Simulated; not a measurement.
**CH4FNSi: one molecule under many settings**

How do the results and run time of CH4FNSi respond when the settings are drawn wide?

Program: an electronic-structure code, Gaussian basis. Level of theory: the settings change from run to run. These are calculated values, not measurements.

## Step 1: The molecule

An earlier PBE0-D4 in a triple-zeta def2 set relaxation fixed the geometry.

SMILES `N=C[SiH2]F`, 8 atoms, charge 0, spin multiplicity 1.

Atoms are counted from 1 here; the program's logs count them from 0.

Bond lengths: N1–C2 1.269 Å, N1–H5 1.024 Å, C2–Si3 1.881 Å, C2–H6 1.098 Å, Si3–F4 1.601 Å, Si3–H7 1.483 Å, Si3–H8 1.483 Å. Angles: C2–N1–H5 111.2°, N1–C2–Si3 124.3°, N1–C2–H6 116.3°, Si3–C2–H6 119.4°, C2–Si3–F4 105.8°, C2–Si3–H7 111.6°, C2–Si3–H8 111.6°, F4–Si3–H7 108.6°, F4–Si3–H8 108.7°, H7–Si3–H8 110.4°.

## Step 2: CAM-B3LYP/def2-SVP

This run has D4 dispersion.

in.yaml

```yaml
crystal:
  periodic: [false, false, false]
  atoms:
    - {symbol: N, position_ang: [-0.548064, 1.630019, -0.638273]}
    - {symbol: C, position_ang: [0.127151, 0.960971, 0.203101]}
    - {symbol: Si, position_ang: [0.232225, -0.917405, 0.225584]}
    - {symbol: F, position_ang: [-0.683085, -1.419369, -0.988597]}
    - {symbol: H, position_ang: [-1.027594, 1.015279, -1.301384]}
    - {symbol: H, position_ang: [0.676757, 1.540548, 0.955879]}
    - {symbol: H, position_ang: [1.619939, -1.388413, -0.000630]}
    - {symbol: H, position_ang: [-0.305128, -1.478632, 1.488519]}
basis:
  gaussian: {orbitals: def2-SVP}
hamiltonian: {xc: {name: CAM-B3LYP}, dispersion: d4}
```

Launch:

```
dft run in.yaml --threads 2 --pin off --events-out ev --progress --plain --max-ram 4352MiB
```

Standard output:

```text
Functional definition: CAM-B3LYP
  name "CAM-B3LYP"
  cite "Yanai, Tew & Handy, Chem. Phys. Lett. 393, 51 (2004) doi:10.1016/j.cplett.2004.06.011"
  cite "Iikura, Tsuneda, Yanai & Hirao, J. Chem. Phys. 115, 3540 (2001) doi:10.1063/1.1383587"
  cite "Becke, Phys. Rev. A 38, 3098 (1988) doi:10.1103/PhysRevA.38.3098"
  cite "Lee, Yang & Parr, Phys. Rev. B 37, 785 (1988) doi:10.1103/PhysRevB.37.785"
  cite "Vosko, Wilk & Nusair, Can. J. Phys. 58, 1200 (1980) doi:10.1139/p80-159"
  parameter alpha = 0.19
  parameter beta = 0.46
  parameter omega = 0.33/bohr
  parameter ac = 0.81
  # Exact exchange under (alpha + beta erf(omega r))/r, Becke's under what is left of 1/r.
  exchange = (1 - alpha - beta)*b88_x + beta*b88_x_sr(omega) + alpha*exact_x + beta*exact_x_lr(omega)
  correlation = (1 - ac)*vwn5_c + ac*lyp_c
906 factors; their error is unknown
254 factors; integrals over basis functions are off by at most 7.9e-6 eV
mean field evaluation 1: about -13174.6534 eV, gradient 4.5e1 eV
mean field evaluation 2: about -13172.4673 eV, gradient 5.7e1 eV
mean field evaluation 4: about -13178.7441 eV, gradient 2.4e0 eV
mean field evaluation 8: about -13178.7558 eV, gradient 4.1e-2 eV
mean field evaluation 16: about -13178.7744 eV, gradient 5.1e-5 eV
mean field -13178.77436882 eV, -484.3110251599 hartree, gradient 5.1e-5 eV, S^2 0.000000; 0 other end points of the search recorded, 0 dependent functions left out
reference -13178.77447994 eV, -484.3110292438 hartree; 20, 20 occupied and 60, 60 virtual orbitals, 906 factors
Total energy: -13178.88909287 eV, -484.3152411910 hartree
```

Run time: 1.2 s. Hardware: 2 threads of Arm Neoverse V1, shared host.

## Step 3: LC-wPBE/6-31G

in.yaml, as its differences from that of step 2:

```diff
@@ -12,3 +12,4 @@
 basis:
-  gaussian: {orbitals: def2-SVP}
-hamiltonian: {xc: {name: CAM-B3LYP}, dispersion: d4}
+  gaussian: {orbitals: 6-31G}
+hamiltonian: {xc: {name: LC-wPBE}}
+output: {forces: true}
```

The command is unchanged.

Standard output (excerpt; [...] marks lines left out):

```text
Functional definition: LC-wPBE
  name "LC-wPBE"
  cite "Vydrov & Scuseria, J. Chem. Phys. 125, 234109 (2006) doi:10.1063/1.2409292"
  cite "Heyd & Scuseria, J. Chem. Phys. 120, 7274 (2004) doi:10.1063/1.1668634"
  cite "Ernzerhof & Perdew, J. Chem. Phys. 109, 3313 (1998) doi:10.1063/1.476928"
  cite "Perdew, Burke & Ernzerhof, Phys. Rev. Lett. 77, 3865 (1996) doi:10.1103/PhysRevLett.77.3865"
  parent pbe
[...]
603 factors; integrals over basis functions are off by at most 2.3e-4 eV
268 factors; integrals over basis functions are off by at most 1.1e-5 eV
[...]
mean field -13177.75716823 eV, -484.2736437279 hartree, gradient 7.6e-6 eV, S^2 0.000000; 0 other end points of the search recorded, 0 dependent functions left out
[...]
reference -13177.75716824 eV, -484.2736437281 hartree; 20, 20 occupied and 28, 28 virtual orbitals, 603 factors
Total energy: -13177.75716824 eV, -484.2736437281 hartree
Atom 0 at    -0.548064     1.630019    -0.638273 Å, force    -0.361942     0.263658    -0.454578 eV/Å
Atom 1 at     0.127151     0.960971     0.203101 Å, force     0.575633     0.183340     0.760618 eV/Å
Atom 2 at     0.232225    -0.917405     0.225584 Å, force     2.083140     0.708599     2.739720 eV/Å
Atom 3 at    -0.683085    -1.419369    -0.988597 Å, force    -2.090571    -0.950885    -2.762901 eV/Å
Atom 4 at    -1.027594     1.015279    -1.301384 Å, force    -0.276252     0.073019    -0.355633 eV/Å
Atom 5 at     0.676757     1.540548     0.955879 Å, force    -0.070021    -0.239724    -0.106295 eV/Å
Atom 6 at     1.619939    -1.388413    -0.000630 Å, force     0.206026    -0.012781    -0.015314 eV/Å
Atom 7 at    -0.305128    -1.478632     1.488519 Å, force    -0.066014    -0.025225     0.194384 eV/Å
Dipole moment:     0.288146    -0.269718     0.356955 e Å
```

Wall time 1.2 s (2 threads of Arm Neoverse V1, shared host).

Largest force 3.593 eV/Å, dipole 2.56 D.

## Step 4: LC-wPBE/def2-SVPD

This run has unrestricted orbitals, coordinates scaled by 1.12.

in.yaml

```yaml
crystal:
  periodic: [false, false, false]
  atoms:
    - {symbol: N, position_ang: [-0.613832, 1.825622, -0.714866]}
    - {symbol: C, position_ang: [0.142410, 1.076288, 0.227474]}
    - {symbol: Si, position_ang: [0.260092, -1.027494, 0.252654]}
    - {symbol: F, position_ang: [-0.765055, -1.589693, -1.107228]}
    - {symbol: H, position_ang: [-1.150906, 1.137113, -1.457550]}
    - {symbol: H, position_ang: [0.757968, 1.725414, 1.070584]}
    - {symbol: H, position_ang: [1.814331, -1.555022, -0.000705]}
    - {symbol: H, position_ang: [-0.341743, -1.656068, 1.667142]}
basis:
  gaussian: {orbitals: def2-SVPD}
magnetization: {spin_polarized: true, initial_magnetization: 0}
hamiltonian: {xc: {name: LC-wPBE}}
output: {forces: true}
```

Launched as before.

Standard output (excerpt; [...] marks lines left out):

```text
Functional definition: LC-wPBE
  name "LC-wPBE"
  cite "Vydrov & Scuseria, J. Chem. Phys. 125, 234109 (2006) doi:10.1063/1.2409292"
  cite "Heyd & Scuseria, J. Chem. Phys. 120, 7274 (2004) doi:10.1063/1.1668634"
  cite "Ernzerhof & Perdew, J. Chem. Phys. 109, 3313 (1998) doi:10.1063/1.476928"
  cite "Perdew, Burke & Ernzerhof, Phys. Rev. Lett. 77, 3865 (1996) doi:10.1103/PhysRevLett.77.3865"
  parent pbe
[...]
1013 factors; their error is unknown
512 factors; integrals over basis functions are off by at most 3.8e-5 eV
[...]
mean field -13173.13543925 eV, -484.1037983205 hartree, gradient 3.2e-5 eV, S^2 0.000000; 1 other end points of the search recorded, 0 dependent functions left out
[...]
reference -13173.13543926 eV, -484.1037983207 hartree; 20, 20 occupied and 99, 99 virtual orbitals, 1013 factors
Total energy: -13173.13543926 eV, -484.1037983207 hartree
Atom 0 at    -0.613832     1.825622    -0.714866 Å, force     2.522811    -5.779626     2.947626 eV/Å
Atom 1 at     0.142410     1.076288     0.227474 Å, force    -2.565533     2.651016    -3.192727 eV/Å
Atom 2 at     0.260092    -1.027494     0.252654 Å, force    -0.583572     0.128269    -0.749137 eV/Å
Atom 3 at    -0.765055    -1.589693    -1.107228 Å, force     1.946918     1.105328     2.584550 eV/Å
Atom 4 at    -1.150906     1.137113    -1.457550 Å, force     1.864110     1.826532     2.543893 eV/Å
Atom 5 at     0.757968     1.725414     1.070584 Å, force    -1.668050    -1.627732    -2.277005 eV/Å
Atom 6 at     1.814331    -1.555022    -0.000705 Å, force    -2.314113     0.775118     0.275146 eV/Å
Atom 7 at    -0.341743    -1.656068     1.667142 Å, force     0.797430     0.921094    -2.132346 eV/Å
Dipole moment:     0.339590    -0.247496     0.425347 e Å
```

Wall time 9 s (2 threads of Arm Neoverse V1, shared host); peak memory 0.35 GiB.

Largest force 6.961 eV/Å, dipole 2.87 D, ⟨S²⟩ 0.000.

## Step 5: rPW86-PBE/aug-cc-pVTZ

This run has a grid of angular degree 23, high accuracy.

in.yaml

```yaml
crystal:
  periodic: [false, false, false]
  atoms:
    - {symbol: N, position_ang: [-0.548064, 1.630019, -0.638273]}
    - {symbol: C, position_ang: [0.127151, 0.960971, 0.203101]}
    - {symbol: Si, position_ang: [0.232225, -0.917405, 0.225584]}
    - {symbol: F, position_ang: [-0.683085, -1.419369, -0.988597]}
    - {symbol: H, position_ang: [-1.027594, 1.015279, -1.301384]}
    - {symbol: H, position_ang: [0.676757, 1.540548, 0.955879]}
    - {symbol: H, position_ang: [1.619939, -1.388413, -0.000630]}
    - {symbol: H, position_ang: [-0.305128, -1.478632, 1.488519]}
basis:
  gaussian: {orbitals: aug-cc-pVTZ, final_grid: {core_spheres: 8, valence_spheres: 7, degree: 23}}
hamiltonian: {xc: {name: rPW86-PBE}}
accuracy: high
```

Same command.

Standard output:

```text
Functional definition: rPW86-PBE
  name "rPW86-PBE"
  cite "Murray, Lee & Langreth, J. Chem. Theory Comput. 5, 2754 (2009) doi:10.1021/ct900365q"
  cite "Perdew, Burke & Ernzerhof, Phys. Rev. Lett. 77, 3865 (1996) doi:10.1103/PhysRevLett.77.3865"
  parent pbe
  exchange = rpw86_x
  correlation = pbe_c
4321 factors; integrals over basis functions are off by at most 3.7e-9 eV
mean field evaluation 1: about -13197.8748 eV, gradient 7.1e1 eV
mean field evaluation 2: about -13131.7894 eV, gradient 1.6e2 eV
mean field evaluation 4: about -13207.0771 eV, gradient 2.0e1 eV
mean field evaluation 8: about -13207.8846 eV, gradient 6.5e-1 eV
mean field evaluation 16: about -13207.8854 eV, gradient 2.6e-5 eV
mean field -13207.88536324 eV, -485.3808344728 hartree, gradient 4.1e-8 eV, S^2 0.000000; 0 other end points of the search recorded, 0 dependent functions left out
reference -13207.88538264 eV, -485.3808351858 hartree; 20, 20 occupied and 260, 260 virtual orbitals, 4321 factors
Total energy: -13207.88538264 eV, -485.3808351858 hartree
```

Wall time 33 s (2 threads of Arm Neoverse V1, shared host); peak memory 2.1 GiB.

## Step 6: wB97M-V/def2-TZVPP

Set apart from the defaults: atoms shaken by 0.03 Å, finite nuclei, high accuracy.

in.yaml

```yaml
crystal:
  periodic: [false, false, false]
  atoms:
    - {symbol: N, position_ang: [-0.543459, 1.584947, -0.665269]}
    - {symbol: C, position_ang: [0.199312, 0.970745, 0.223790]}
    - {symbol: Si, position_ang: [0.242053, -0.933607, 0.222025]}
    - {symbol: F, position_ang: [-0.704048, -1.432919, -0.975544]}
    - {symbol: H, position_ang: [-1.021127, 1.026024, -1.279368]}
    - {symbol: H, position_ang: [0.712823, 1.539151, 0.985784]}
    - {symbol: H, position_ang: [1.577323, -1.396923, 0.000593]}
    - {symbol: H, position_ang: [-0.281600, -1.470235, 1.530708]}
basis:
  gaussian: {orbitals: def2-TZVPP, nuclear_model: gaussian}
hamiltonian: {xc: {name: wB97M-V}}
accuracy: high
output: {forces: true}
```

Same command.

Standard output (excerpt; [...] marks lines left out):

```text
Functional definition: wB97M-V
  name "wB97M-V"
  cite "Mardirossian & Head-Gordon, J. Chem. Phys. 144, 214110 (2016) doi:10.1063/1.4952647"
  cite "Becke, J. Chem. Phys. 107, 8554 (1997) doi:10.1063/1.475007"
  cite "Vydrov & Van Voorhis, J. Chem. Phys. 133, 244103 (2010) doi:10.1063/1.3521275"
  # Of w^i u^j: cxij and so on, Table III.
[...]
  gx(w, u) = 1 - cx + cx01*u + cx10*w
  gss(w, u) = css00 + css04*u^4 + css10*w + css20*w^2 + css43*w^4*u^3
  gos(w, u) = cos00 + cos10*w + (cos20 + cos21*u)*w^2 + (cos60 + cos61*u)*w^6
[...]
      + integral(e_c_pw_mod_opposite_spin*gos(b97_w_opposite, b97_u_opposite)) + vv10(b, c)
3308 factors; integrals over basis functions are off by at most 4.1e-9 eV
411 factors; integrals over basis functions are off by at most 2.1e-9 eV
[...]
mean field -13187.44549759 eV, -484.6296832650 hartree, gradient 9.0e-8 eV, S^2 0.000000; 0 other end points of the search recorded, 0 dependent functions left out
[...]
reference -13187.44550236 eV, -484.6296834403 hartree; 20, 20 occupied and 171, 171 virtual orbitals, 3308 factors
Total energy: -13187.44550236 eV, -484.6296834403 hartree
Atom 0 at    -0.543459     1.584947    -0.665269 Å, force     3.126812     1.716815     4.045627 eV/Å
Atom 1 at     0.199312     0.970745     0.223790 Å, force    -2.268318    -0.366460    -2.386656 eV/Å
Atom 2 at     0.242053    -0.933607     0.222025 Å, force    -0.735058     0.534643     0.855870 eV/Å
Atom 3 at    -0.704048    -1.432919    -0.975544 Å, force     0.058182     0.112150     0.085555 eV/Å
Atom 4 at    -1.021127     1.026024    -1.279368 Å, force    -1.233524    -2.253833    -1.804434 eV/Å
Atom 5 at     0.712823     1.539151     0.985784 Å, force     0.145887     0.459081    -0.032565 eV/Å
Atom 6 at     1.577323    -1.396923     0.000593 Å, force     0.756772    -0.371713    -0.195726 eV/Å
Atom 7 at    -0.281600    -1.470235     1.530708 Å, force     0.149245     0.169318    -0.567669 eV/Å
Dipole moment:     0.224666    -0.240311     0.250458 e Å
```

Wall time 76 s (2 threads of Arm Neoverse V1, shared host); peak memory 1.3 GiB.

Largest force 5.394 eV/Å, dipole 1.99 D.

[end of part 1 of 2]
